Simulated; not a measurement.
# InSb: energy over two strains

How does the energy of InSb (Pmm2, No. 25; 2 atoms in the cell) change over two coordinates at once? A grid of runs gives the map.

Computed with an electronic-structure code (DFT PBE, scalar-relativistic, plane waves, PAW, unless a step's input says otherwise).

1 further run of the same task is left out (set aside as unsound or not needed). Runs told in other sessions of the task aren't counted.

## 1. The starting structure

Symmetry: Pmm2, No. 25, orthorhombic system. The conventional cell has a = 3.091 Å, b = 6.234 Å, c = 3.091 Å, α = 90.00°, β = 90.00°, γ = 90.00°. In (site symmetry mm2) has 4 In at 3.09 Å and 2 Sb at 3.12 Å in its first shell of neighbours. Around Sb (site symmetry mm2) lie 4 Sb at 3.09 Å and 2 In at 3.12 Å.

Structure file:

```cif
data_structure
_symmetry_space_group_name_H-M 'P 1'
_symmetry_Int_Tables_number 1
_cell_length_a 3.0909
_cell_length_b 6.2337
_cell_length_c 3.0909
_cell_angle_alpha 90.000
_cell_angle_beta 90.000
_cell_angle_gamma 90.000
_cell_volume 59.55
loop_
_atom_site_label
_atom_site_type_symbol
_atom_site_fract_x
_atom_site_fract_y
_atom_site_fract_z
_atom_site_occupancy
In1 In 0.00000 0.00000 0.12418 1
Sb1 Sb 0.00000 0.50000 0.12582 1
```

It goes back to an entry of the Materials Project, which need not be the stable form.

This cell was relaxed beforehand with the same method: volume 29.78 Å³/atom, gap on the mesh none (metal).

## 2. Plan of the scan

The energy is mapped over two homogeneous strains (x along [1 0 0], y along [0 1 0], z along [0 0 1] of the conventional cell).

- engineering shear strain xy: 7 values from −22.0 to 22.0 %
- equal normal strain along x and y: 7 values from −11.0 to 11.0 %

Nothing else is relaxed (fractional coordinates fixed). Energies count from the relaxed crystal. Points are written as (first, second).

Of the runs on the grid, 6 are shown in the steps below; the others differ only in the two coordinates.

## 3. The run at (0.0 %, −11.0 %)

Input file input.yaml:

```yaml
crystal:
  lattice:
    - [2.7508976468, 0.0, 0.0]
    - [0.0, 5.5480320907, 0.0]
    - [0.0, 0.0, 3.0908537438]
  atoms:
    - { symbol: In, position: [0.0, 0.0, 0.1241832772] }
    - { symbol: Sb, position: [0.0, 0.5, 0.1258167228] }
basis:
  ecutwfc: 420
kpoints:
  mp_grid: { grid: [14, 8, 14] }
hamiltonian:
  xc: pbe
  pseudopotentials: { kind: paw, paw: { folder: soft_1 } }
scf:
  occupations: { method: gaussian, width: 0.15 }
output:
  forces: true
  stress: true
  eigenvalues: true
```

Launch:

```sh
$ dft run input.yaml --threads 2 --pin off --max-ram 4096MiB --backend cpu --events-out ev --progress --plain --runs-dir out
```

The program printed, shortened:

```text
Warning: RAYON_NUM_THREADS=2 ignored (pool sized by the plan → 2); use --threads N
[...]
Pseudopotentials: kind: paw
Pseudopotential: In, paw, valence charge 13, recommended cutoff 420 eV (normal), <dir>
Pseudopotential: Sb, paw, valence charge 15, recommended cutoff 420 eV (normal), <dir>
Functional definition: PBE
[...]
Crystal: 2 atoms, lattice volume = 47.173 Å³
Basis set: ecut = 420 eV, 937 PW (Γ), exchange–correlation on 40×80×48 points (8 copies of the dense FFT grid, shifted against one another)
Bands: 18, of which v1, the nominal top of the filled ones, is band 14 counted from 1 (13 counted from 0)
Symmetry: 4 space group operations
Space group: Pmm2 (ITA 25), of the structure as read, at distance tolerance 3.6e-5 Å
k-points: 320 of 1568 (time reversal used)
[...]
SCF iter   1: F=—  HF=-12081.826391 eV  |F-HF|=—  |Δ(HF+E_count)|=         —  Δρ=2.58e-2  dr2=1.03e0  ethr=3.10e-3  ⟨swp⟩=5.8  Hψ=29812  notcnv=0
[...]
SCF iter   8: F=-12081.589059 eV  HF=-12081.589059 eV  |F-HF|=4.90e-9  |Δ(HF+E_count)|=   1.17e-8  Δρ=5.65e-6  dr2=1.99e-8  ethr=3.57e-10  ⟨swp⟩=7.3  Hψ=26866  notcnv=0
[...]
SCF converged after 8 iterations
Free energy (F): -12081.589059 eV
[...]
E sigma→0 (E₀):  -12081.583061 eV
Entropy (-TS):   -0.011996 eV (-5.998 meV/atom)
Fermi energy:    13.010800 eV
[...]
--- Forces (eV/Å), atoms counted from 1 ---
  atom   1  In     0.00000000     0.00000000    -0.00375353
  atom   2  Sb     0.00000000     0.00000000     0.00375346
[...]
--- Stress (GPa, compression-positive) ---
       27.777965       0.000000       0.000000
        0.000000      26.324085       0.000000
        0.000000       0.000000       5.050940
  P = ⅓ Tr σ = 19.7177 GPa (197.177 kbar)
--- Band table (eV; the first three rows and the last of 320) ---
  k-point 0: bands = ["-16.7283", "-16.4537", "-16.3378", "-16.3075", "-16.3027", "-2.5963", "-2.2689", "-1.7055", "-1.5351", "-1.4185", "-0.1442", "5.8802", "6.9834", "15.5204", "19.4926", "19.9588", "20.2207", "21.1170"]
[...]
```

Run time: 13 s. Hardware: 2 threads of Arm Neoverse V1, shared host; peak memory 0.53 GiB.

That is 384 meV/atom from the zero.

## 4. The run at (0.0 %, −3.7 %)

input.yaml, as its differences from that of step 3:

```diff
@@ -2,4 +2,4 @@
   lattice:
-    - [2.7508976468, 0.0, 0.0]
-    - [0.0, 5.5480320907, 0.0]
+    - [2.9774603407, 0.0, 0.0]
+    - [0.0, 6.0049655202, 0.0]
     - [0.0, 0.0, 3.0908537438]
```

Launch:

```sh
$ dft run input.yaml --threads 2 --pin off --max-ram 4096MiB --backend cpu --events-out ev --progress --plain --runs-dir out
```

The program printed, shortened:

```text
[...]
SCF converged after 8 iterations
Free energy (F): -12082.299208 eV
[...]
E sigma→0 (E₀):  -12082.292829 eV
Entropy (-TS):   -0.012758 eV (-6.379 meV/atom)
Fermi energy:    10.376674 eV
[...]
--- Forces (eV/Å), atoms counted from 1 ---
  atom   1  In     0.00000000    -0.00000000    -0.00051739
  atom   2  Sb    -0.00000000     0.00000000     0.00051732
[...]
--- Stress (GPa, compression-positive) ---
        4.550141       0.000000       0.000000
        0.000000       5.129806      -0.000000
        0.000000      -0.000000       1.997352
  P = ⅓ Tr σ = 3.8924 GPa (38.924 kbar)
--- Band table (eV; the first three rows and the last of 320) ---
  k-point 0: bands = ["-18.8541", "-18.7037", "-18.6242", "-18.6184", "-18.6165", "-4.6699", "-4.4469", "-4.0479", "-4.0045", "-3.9188", "-1.5617", "3.4885", "5.4560", "14.0991", "15.2381", "16.1438", "18.2222", "18.9615"]
[...]
```

Run time: 16 s. Hardware: 2 threads of Arm Neoverse V1, shared host; peak memory 0.57 GiB.

Energy on the map's scale: 29 meV/atom.

## 5. The run at (0.0 %, 11.0 %)

input.yaml, as its differences from that of step 4:

```diff
@@ -2,4 +2,4 @@
   lattice:
-    - [2.9774603407, 0.0, 0.0]
-    - [0.0, 6.0049655202, 0.0]
+    - [3.430894818, 0.0, 0.0]
+    - [0.0, 6.9194557535, 0.0]
     - [0.0, 0.0, 3.0908537438]
@@ -21 +21,5 @@
   eigenvalues: true
+  write_density: true
+  write_potential: true
+  elf: true
+  volumetric_format: npy
```

Launch:

```sh
$ dft run input.yaml --threads 2 --pin off --max-ram 4096MiB --backend cpu --events-out ev --progress --plain --runs-dir out
```

The program printed, shortened:

```text
Warning: RAYON_NUM_THREADS=2 ignored (pool sized by the plan → 2); use --threads N
[...]
[... 4 set-up lines as earlier in the session ...]
[...]
Crystal: 2 atoms, lattice volume = 73.377 Å³
Basis set: ecut = 420 eV, 1443 PW (Γ), exchange–correlation on 48×96×48 points (8 copies of the dense FFT grid, shifted against one another)
Bands: 18, of which v1, the nominal top of the filled ones, is band 14 counted from 1 (13 counted from 0)
[... 1 set-up line as earlier in the session ...]
Space group: Pmm2 (ITA 25), of the structure as read, at distance tolerance 4.2e-5 Å
k-points: 320 of 1568 (time reversal used)
[...]
SCF iter   1: F=—  HF=-12082.322934 eV  |F-HF|=—  |Δ(HF+E_count)|=         —  Δρ=1.92e-2  dr2=1.56e0  ethr=3.10e-3  ⟨swp⟩=5.6  Hψ=28819  notcnv=0
[...]
SCF iter   8: F=-12082.042966 eV  HF=-12082.042966 eV  |F-HF|=1.06e-8  |Δ(HF+E_count)|=   3.45e-7  Δρ=6.68e-6  dr2=7.99e-8  ethr=3.57e-10  ⟨swp⟩=8.8  Hψ=43958  notcnv=0
[...]
SCF converged after 8 iterations
Free energy (F): -12082.042966 eV
[...]
E sigma→0 (E₀):  -12082.034939 eV
Entropy (-TS):   -0.016054 eV (-8.027 meV/atom)
Fermi energy:    6.686046 eV
[...]
--- Forces (eV/Å), atoms counted from 1 ---
  atom   1  In     0.00000000     0.00000000     0.00071000
  atom   2  Sb    -0.00000000     0.00000000    -0.00071010
[...]
--- Stress (GPa, compression-positive) ---
       -6.091698      -0.000000      -0.000000
       -0.000000      -5.387304      -0.000000
       -0.000000      -0.000000      -2.401372
  P = ⅓ Tr σ = -4.6268 GPa (-46.268 kbar)
--- Band table (eV; the first three rows and the last of 320) ---
  k-point 0: bands = ["-22.2484", "-22.1239", "-22.1194", "-22.1009", "-22.0925", "-8.0917", "-7.8623", "-7.7116", "-7.6299", "-7.6098", "-3.7891", "0.2039", "3.2458", "9.1727", "10.2473", "11.7292", "12.9033", "13.4630"]
[...]
```

Wall time 27 s (2 threads of Arm Neoverse V1, shared host); peak memory 0.65 GiB.

Density in a lattice plane of the grid's cell (edges 6.92 and 3.09 Å, at 0.000 of the third edge), which holds In and Sb.

Values in e/Å³, 6 rows by 12 columns:
```
 0.91  0.39  0.11  0.07  0.15  0.44  0.84  0.44  0.15  0.07  0.11  0.39
 0.20  0.14  0.06  0.05  0.09  0.19  0.26  0.19  0.09  0.05  0.06  0.14
 0.31  0.19  0.08  0.05  0.11  0.25  0.37  0.25  0.11  0.05  0.08  0.19
 3.07  0.99  0.16  0.09  0.22  1.01  3.17  1.01  0.22  0.09  0.16  0.99
 9.86  3.62  0.28  0.13  0.35  4.08 13.82  4.08  0.35  0.13  0.28  3.62
 6.77  2.42  0.23  0.12  0.30  2.44  8.42  2.44  0.30  0.12  0.23  2.42
```
Columns run along the first of these edges and rows up along the second, over one cell in 12 and 6 even steps from the bottom left corner. Atoms in the plane (fractional): In at (0.00, 0.12), Sb at (0.50, 0.13).

ELF in the same plane.

Values, 6 rows by 12 columns:
```
0.27 0.27 0.26 0.23 0.51 0.45 0.39 0.45 0.51 0.23 0.26 0.27
0.37 0.35 0.19 0.10 0.27 0.46 0.51 0.46 0.27 0.10 0.19 0.35
0.28 0.30 0.22 0.15 0.39 0.49 0.47 0.49 0.39 0.15 0.22 0.30
0.17 0.28 0.26 0.32 0.56 0.37 0.22 0.37 0.56 0.32 0.26 0.28
0.01 0.14 0.24 0.41 0.54 0.19 0.07 0.19 0.54 0.41 0.24 0.14
0.02 0.22 0.25 0.38 0.56 0.27 0.06 0.27 0.56 0.38 0.25 0.22
```
Columns run along the first of these edges and rows up along the second, over one cell in 12 and 6 even steps from the bottom left corner. Atoms in the plane (fractional): In at (0.00, 0.12), Sb at (0.50, 0.13).

Both are smooth fields of the valence electrons: close to the nuclei they are not physical.

Maxima of ELF outside the ion cores: 0.61 beside Sb, off the lines to its neighbours, 1.3 Å from Sb; 0.51 on the Sb–Sb line, 1.4 Å from Sb.

On the map this point reads 157 meV/atom.

## 6. Grid point (0.0 %, 3.7 %)

input.yaml, as its differences from that of step 5:

```diff
@@ -2,4 +2,4 @@
   lattice:
-    - [3.430894818, 0.0, 0.0]
-    - [0.0, 6.9194557535, 0.0]
+    - [3.2043321241, 0.0, 0.0]
+    - [0.0, 6.462522324, 0.0]
     - [0.0, 0.0, 3.0908537438]
@@ -21,5 +21 @@
   eigenvalues: true
-  write_density: true
-  write_potential: true
-  elf: true
-  volumetric_format: npy
```

Launch:

```sh
$ dft run input.yaml --threads 2 --pin off --max-ram 4096MiB --backend cpu --events-out ev --progress --plain --runs-dir out
```

The program printed, shortened:

```text
Warning: RAYON_NUM_THREADS=2 ignored (pool sized by the plan → 2); use --threads N
[...]
[... 4 set-up lines as earlier in the session ...]
[...]
Crystal: 2 atoms, lattice volume = 64.006 Å³
Basis set: ecut = 420 eV, 1241 PW (Γ), exchange–correlation on 48×90×48 points (8 copies of the dense FFT grid, shifted against one another)
Bands: 18, of which v1, the nominal top of the filled ones, is band 14 counted from 1 (13 counted from 0)
[... 1 set-up line as earlier in the session ...]
Space group: Pmm2 (ITA 25), of the structure as read, at distance tolerance 4.0e-5 Å
k-points: 320 of 1568 (time reversal used)
[...]
SCF iter   1: F=—  HF=-12082.596849 eV  |F-HF|=—  |Δ(HF+E_count)|=         —  Δρ=2.12e-2  dr2=1.56e0  ethr=3.10e-3  ⟨swp⟩=5.7  Hψ=28984  notcnv=0
[...]
SCF iter   8: F=-12082.314604 eV  HF=-12082.314604 eV  |F-HF|=6.02e-9  |Δ(HF+E_count)|=   1.75e-7  Δρ=4.84e-6  dr2=2.10e-8  ethr=3.57e-10  ⟨swp⟩=7.5  Hψ=27206  notcnv=0
[...]
SCF converged after 8 iterations
Free energy (F): -12082.314604 eV
[...]
E sigma→0 (E₀):  -12082.308998 eV
Entropy (-TS):   -0.011212 eV (-5.606 meV/atom)
Fermi energy:    8.357665 eV
[...]
--- Forces (eV/Å), atoms counted from 1 ---
  atom   1  In     0.00000000     0.00000000     0.00059254
  atom   2  Sb     0.00000000     0.00000000    -0.00059250
[...]
--- Stress (GPa, compression-positive) ---
       -2.747496       0.000000       0.000000
        0.000000      -3.028023       0.000000
        0.000000       0.000000      -1.634292
  P = ⅓ Tr σ = -2.4699 GPa (-24.699 kbar)
--- Band table (eV; the first three rows and the last of 320) ---
  k-point 0: bands = ["-20.7069", "-20.5762", "-20.5510", "-20.5304", "-20.5249", "-6.5069", "-6.2896", "-6.0277", "-5.9944", "-5.9421", "-2.7521", "1.6564", "4.2393", "11.8515", "12.8318", "12.8733", "16.0253", "16.1382"]
[...]
```

Wall time 18 s (2 threads of Arm Neoverse V1, shared host); peak memory 0.62 GiB.

On the map this point reads 22 meV/atom.

(Part 1 of 2 ends here.)
